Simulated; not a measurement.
# Al3GaN4: sliding across a plane

Aim: for Al3GaN4, slide the crystal rigidly across a (0 0 1) plane.

Method: DFT PBEsol, scalar-relativistic, plane waves, PAW.

2 further runs of the same task are left out: 2 set aside as unsound or not needed. Runs told in other sessions of the task aren't counted.

## 1. Starting point

It takes space group Pm (No. 6, monoclinic). The conventional cell has a = 5.043 Å, b = 3.130 Å, c = 5.418 Å, α = 90.00°, β = 90.03°, γ = 90.00°. Al (site symmetry m) has 4 N at 1.88 to 1.91 Å in its first shell of neighbours. Al (site symmetry m) is surrounded by 4 N at 1.90 Å. Around Al (site symmetry m) lie 4 N at 1.90 to 1.91 Å. Ga (site symmetry m) has 4 N at 1.93 to 1.96 Å in its first shell of neighbours. N (site symmetry m) is surrounded by 3 Al at 1.90 Å and 1 Ga at 1.96 Å. N (site symmetry m) has 4 Al at 1.90 to 1.91 Å in its first shell of neighbours. N (site symmetry m) is surrounded by 2 Al at 1.88 to 1.90 Å and 2 Ga at 1.93 Å. Around N (site symmetry m) lie 3 Al at 1.89 to 1.91 Å and 1 Ga at 1.94 Å.

Coordinates:

```cif
data_structure
_symmetry_space_group_name_H-M 'Pm'
_symmetry_Int_Tables_number 6
_cell_length_a 5.0434
_cell_length_b 3.1301
_cell_length_c 5.4180
_cell_angle_alpha 90.000
_cell_angle_beta 90.033
_cell_angle_gamma 90.000
_cell_volume 85.53
loop_
_atom_site_label
_atom_site_type_symbol
_atom_site_symmetry_multiplicity
_atom_site_Wyckoff_symbol
_atom_site_fract_x
_atom_site_fract_y
_atom_site_fract_z
_atom_site_occupancy
Al1 Al 1 b 0.49977 0.50000 0.83267 1
Al2 Al 1 b 0.99908 0.50000 0.16519 1
Al3 Al 1 a 0.99891 0.00000 0.66831 1
Ga1 Ga 1 a 0.50058 0.00000 0.33380 1
N1 N 1 a 0.88883 0.00000 0.33367 1
N2 N 1 b 0.87755 0.50000 0.83284 1
N3 N 1 b 0.37488 0.50000 0.15981 1
N4 N 1 a 0.37681 0.00000 0.67371 1
```

It goes back to an entry of the Materials Project, which need not be the stable form.

It is built from the cell relaxed beforehand with the same method (10.69 Å³/atom).

## 2. Zero of the scan

Contents of input.yaml:

```yaml
crystal:
  lattice:
    - [-5.0434079721, 0.0, -0.0001149904]
    - [0.0, -3.1300738967, 0.0]
    - [-0.0064725144, 0.0, 10.8359838894]
  atoms:
    - { symbol: Al, position: [0.4997699583, 0.5, 0.0836647831] }
    - { symbol: Al, position: [0.4997699583, 0.5, 0.5836647831] }
    - { symbol: Al, position: [0.9990792961, 0.5, 0.4174027963] }
    - { symbol: Al, position: [0.9990792961, 0.5, 0.9174027963] }
    - { symbol: Al, position: [0.9989119344, 1.0, 0.1658463175] }
    - { symbol: Al, position: [0.9989119344, 1.0, 0.6658463175] }
    - { symbol: Ga, position: [0.5005782866, 1.0, 0.3331004507] }
    - { symbol: Ga, position: [0.5005782866, 1.0, 0.8331004507] }
    - { symbol: "N", position: [0.8888275252, 1.0, 0.3331646251] }
    - { symbol: "N", position: [0.8888275252, 1.0, 0.8331646251] }
    - { symbol: "N", position: [0.8775456762, 0.5, 0.0835789324] }
    - { symbol: "N", position: [0.8775456762, 0.5, 0.5835789324] }
    - { symbol: "N", position: [0.3748765205, 0.5, 0.4200961772] }
    - { symbol: "N", position: [0.3748765205, 0.5, 0.9200961772] }
    - { symbol: "N", position: [0.3768118028, 1.0, 0.1631464176] }
    - { symbol: "N", position: [0.3768118028, 1.0, 0.6631464176] }
basis:
  ecutwfc: 420
kpoints:
  mp_grid: { grid: [5, 7, 2] }
hamiltonian:
  xc: pbesol
scf:
  occupations: { method: gaussian, width: 0.05 }
output:
  forces: true
  stress: true
  eigenvalues: true
```

On the command line:

```
> dft run input.yaml --threads 2 --pin off --max-ram 5120MiB --backend cpu --events-out ev --progress --plain --runs-dir out
```

Standard output, cut to the lines that bear on the results:

```text
Warning: RAYON_NUM_THREADS=2 ignored (pool sized by the plan → 2); use --threads N
[...]
Pseudopotentials: kind: paw
Pseudopotential: Al, paw, valence charge 3, recommended cutoff 420 eV (normal), Al.paw
Pseudopotential: Ga, paw, valence charge 13, recommended cutoff 420 eV (normal), Ga.paw
Pseudopotential: N, paw, valence charge 5, recommended cutoff 420 eV (normal), N.paw
Functional definition: PBEsol
[...]
Crystal: 16 atoms, lattice volume = 171.059 Å³
Basis set: ecut = 420 eV, 3347 PW (Γ), exchange–correlation on 72×48×150 points (8 copies of the dense FFT grid, shifted against one another)
Bands: 58, of which v1, the nominal top of the filled ones, is band 42 counted from 1 (41 counted from 0)
Symmetry: 4 space group operations
Space group: Pm (ITA 6), of the structure as read, at distance tolerance 5.6e-5 Å
k-points: 24 of 70 (time reversal used)
[...]
SCF iter   1: F=—  HF=-13681.439882 eV  |F-HF|=—  |Δ(HF+E_count)|=         —  Δρ=1.10e-2  dr2=2.19e-1  ethr=1.77e-3  ⟨swp⟩=6.6  Hψ=6098  notcnv=0  defer=52
[...]
SCF iter   7: F=-13681.374718 eV  HF=-13681.374718 eV  |F-HF|=6.59e-9  |Δ(HF+E_count)|=   3.35e-7  Δρ=5.08e-6  dr2=4.88e-8  ethr=1.19e-10  ⟨swp⟩=9.0  Hψ=5510  notcnv=0
[...]
SCF converged after 7 iterations
Free energy (F): -13681.374718 eV
[...]
E sigma→0 (E₀):  -13681.374718 eV
Fermi energy:    9.410491 eV
[...]
--- Forces (eV/Å), atoms counted from 1 ---
  atom   1  Al     0.00433278     0.00000000     0.00209072
  atom   2  Al     0.00433278     0.00000000     0.00209072
  atom   3  Al     0.00097956     0.00000000     0.00298429
  atom   4  Al     0.00097956     0.00000000     0.00298429
  atom   5  Al     0.00020106     0.00000000    -0.00126364
  atom   6  Al     0.00020106     0.00000000    -0.00126364
  atom   7  Ga    -0.00142972     0.00000000    -0.00039402
  atom   8  Ga    -0.00142972     0.00000000    -0.00039402
[...]
--- Stress (GPa, compression-positive) ---
        0.020594       0.000000      -0.006402
        0.000000       0.037177       0.000000
       -0.006422       0.000000       0.011162
  P = ⅓ Tr σ = 0.0230 GPa (0.230 kbar)
--- Band table (eV; the first three rows and the last of 24) ---
[...]
```

Wall time 5.6 s (2 threads of Intel Xeon 6975P-C (Granite Rapids), shared host); peak memory 0.55 GiB.

The cell is repeated 2 times, 16 atoms in all. Reference values: F = -13681.3747 eV; pressure 0.02 GPa; largest force 0.005 eV/Å; gap on the mesh 3.48 eV.

## 3. The scan: sliding across a plane

The cut lies on the cell's a–b face, a (0 0 1) plane of area 15.79 Å², between layers 0.91 Å apart (Ga, N below, Al, N above); the cell is 10.8 Å thick. Vector c is tilted by f times 0·a + 1·b (length 3.130 Å) with the atoms' Cartesian places fixed: one unrelaxed fault per cell.

## 4. At f = 0.200

Contents of input.yaml:

```yaml
crystal:
  lattice:
    - [-5.0434079721, 0.0, -0.0001149904]
    - [0.0, -3.1300738967, 0.0]
    - [-0.0064725144, -0.6260147793, 10.8359838894]
  atoms:
    - { symbol: Al, position: [0.4997699583, 0.3583270434, 0.7083647831] }
    - { symbol: Al, position: [0.4997699583, 0.4583270434, 0.2083647831] }
    - { symbol: Al, position: [0.9990792961, 0.4915794407, 0.0421027963] }
    - { symbol: Al, position: [0.9990792961, 0.3915794407, 0.5421027963] }
    - { symbol: Al, position: [0.9989119344, 0.8418907365, 0.7905463175] }
    - { symbol: Al, position: [0.9989119344, 0.9418907365, 0.2905463175] }
    - { symbol: Ga, position: [0.5005782866, 0.8084399099, 0.9578004507] }
    - { symbol: Ga, position: [0.5005782866, 0.9084399099, 0.4578004507] }
    - { symbol: "N", position: [0.8888275252, 0.808427075, 0.9578646251] }
    - { symbol: "N", position: [0.8888275252, 0.908427075, 0.4578646251] }
    - { symbol: "N", position: [0.8775456762, 0.3583442135, 0.7082789324] }
    - { symbol: "N", position: [0.8775456762, 0.4583442135, 0.2082789324] }
    - { symbol: "N", position: [0.3748765205, 0.4910407646, 0.0447961772] }
    - { symbol: "N", position: [0.3748765205, 0.3910407646, 0.5447961772] }
    - { symbol: "N", position: [0.3768118028, 0.8424307165, 0.7878464176] }
    - { symbol: "N", position: [0.3768118028, 0.9424307165, 0.2878464176] }
basis:
  ecutwfc: 420
kpoints:
  mp_grid: { grid: [5, 7, 2] }
hamiltonian:
  xc: pbesol
scf:
  occupations: { method: gaussian, width: 0.05 }
output:
  forces: true
  stress: true
  eigenvalues: true
```

On the command line:

```
> dft run input.yaml --threads 2 --pin off --max-ram 5120MiB --backend cpu --events-out ev --progress --plain --runs-dir out
```

Standard output, cut to the lines that bear on the results:

```text
Warning: RAYON_NUM_THREADS=2 ignored (pool sized by the plan → 2); use --threads N
[...]
[... 5 set-up lines as earlier in the session ...]
[...]
Crystal: 16 atoms, lattice volume = 171.059 Å³
Basis set: ecut = 420 eV, 3335 PW (Γ), exchange–correlation on 72×48×150 points (8 copies of the dense FFT grid, shifted against one another)
Bands: 58, of which v1, the nominal top of the filled ones, is band 42 counted from 1 (41 counted from 0)
Symmetry: 1 space group operations
Space group: P1 (ITA 1), of the structure as read, at distance tolerance 5.6e-5 Å
k-points: 36 of 70 (time reversal used)
[...]
SCF iter   8: F=-13674.377681 eV  HF=-13674.377681 eV  |F-HF|=1.27e-7  |Δ(HF+E_count)|=   1.05e-8  Δρ=6.65e-6  dr2=4.88e-8  ethr=1.19e-10  ⟨swp⟩=11.2  Hψ=8145  notcnv=0
[...]
SCF converged after 8 iterations
Free energy (F): -13674.377681 eV
[...]
E sigma→0 (E₀):  -13674.377681 eV
Fermi energy:    9.368018 eV
[...]
--- Forces (eV/Å), atoms counted from 1 ---
  atom   1  Al    -0.03799881     0.04399744    -0.03633585
  atom   2  Al     0.15234271     0.23647790    -0.00674896
  atom   3  Al    -8.11777330    14.03598321    13.06427257
  atom   4  Al     0.00461958    -0.00547697     0.01817420
  atom   5  Al     0.13801347    -0.25346235     0.08544956
  atom   6  Al    -0.04462805    -0.01309063     0.03898405
  atom   7  Ga    -7.99117555   -11.98992242   -11.92820667
  atom   8  Ga     0.01034817     0.00503444     0.00068169
[...]
--- Stress (GPa, compression-positive) ---
        8.869634      -0.029209       0.315055
       -0.029213      20.083705      25.890959
        0.315038      25.890956      22.177946
  P = ⅓ Tr σ = 17.0438 GPa (170.438 kbar)
--- Band table (eV; the first three rows and the last of 36) ---
[...]
```

Wall time 8.9 s (2 threads of Intel Xeon 6975P-C (Granite Rapids), shared host); peak memory 0.59 GiB.

## 5. At f = 0.400

Contents of input.yaml:

```yaml
crystal:
  lattice:
    - [-5.0434079721, 0.0, -0.0001149904]
    - [0.0, -3.1300738967, 0.0]
    - [-0.0064725144, -1.2520295587, 10.8359838894]
  atoms:
    - { symbol: Al, position: [0.4997699583, 0.2166540868, 0.7083647831] }
    - { symbol: Al, position: [0.4997699583, 0.4166540868, 0.2083647831] }
    - { symbol: Al, position: [0.9990792961, 0.4831588815, 0.0421027963] }
    - { symbol: Al, position: [0.9990792961, 0.2831588815, 0.5421027963] }
    - { symbol: Al, position: [0.9989119344, 0.683781473, 0.7905463175] }
    - { symbol: Al, position: [0.9989119344, 0.883781473, 0.2905463175] }
    - { symbol: Ga, position: [0.5005782866, 0.6168798197, 0.9578004507] }
    - { symbol: Ga, position: [0.5005782866, 0.8168798197, 0.4578004507] }
    - { symbol: "N", position: [0.8888275252, 0.61685415, 0.9578646251] }
    - { symbol: "N", position: [0.8888275252, 0.81685415, 0.4578646251] }
    - { symbol: "N", position: [0.8775456762, 0.216688427, 0.7082789324] }
    - { symbol: "N", position: [0.8775456762, 0.416688427, 0.2082789324] }
    - { symbol: "N", position: [0.3748765205, 0.4820815291, 0.0447961772] }
    - { symbol: "N", position: [0.3748765205, 0.2820815291, 0.5447961772] }
    - { symbol: "N", position: [0.3768118028, 0.684861433, 0.7878464176] }
    - { symbol: "N", position: [0.3768118028, 0.884861433, 0.2878464176] }
basis:
  ecutwfc: 420
kpoints:
  mp_grid: { grid: [5, 7, 2] }
hamiltonian:
  xc: pbesol
scf:
  occupations: { method: gaussian, width: 0.05 }
output:
  forces: true
  stress: true
  eigenvalues: true
```

On the command line:

```
> dft run input.yaml --threads 2 --pin off --max-ram 5120MiB --backend cpu --events-out ev --progress --plain --runs-dir out
```

Standard output, cut to the lines that bear on the results:

```text
[...]
SCF converged after 10 iterations
Free energy (F): -13645.998733 eV
[...]
E sigma→0 (E₀):  -13645.998733 eV
Fermi energy:    9.356093 eV
[...]
--- Forces (eV/Å), atoms counted from 1 ---
  atom   1  Al    -0.07400859     0.03166772    -0.02596633
  atom   2  Al     0.40789142     0.16848321     0.23509441
  atom   3  Al   -47.80860107    26.25095617    77.58902388
  atom   4  Al    -0.00201559    -0.01016641     0.13220982
  atom   5  Al     0.49270002    -0.20853311     0.01775351
  atom   6  Al    -0.11335034    -0.01455559     0.23549068
  atom   7  Ga   -42.06786784   -20.19221566   -63.13339417
  atom   8  Ga     0.01916818     0.00663988     0.11417329
[...]
--- Stress (GPa, compression-positive) ---
       50.918965      -1.714230      -3.574294
       -1.714239      15.676113      42.774728
       -3.574346      42.774720     125.010401
  P = ⅓ Tr σ = 63.8685 GPa (638.685 kbar)
--- Band table (eV; the first three rows and the last of 36) ---
[...]
```

Run time: 11 s. Hardware: 2 threads of Intel Xeon 6975P-C (Granite Rapids), shared host; peak memory 0.59 GiB.

(Part 1 of 2 ends here.)
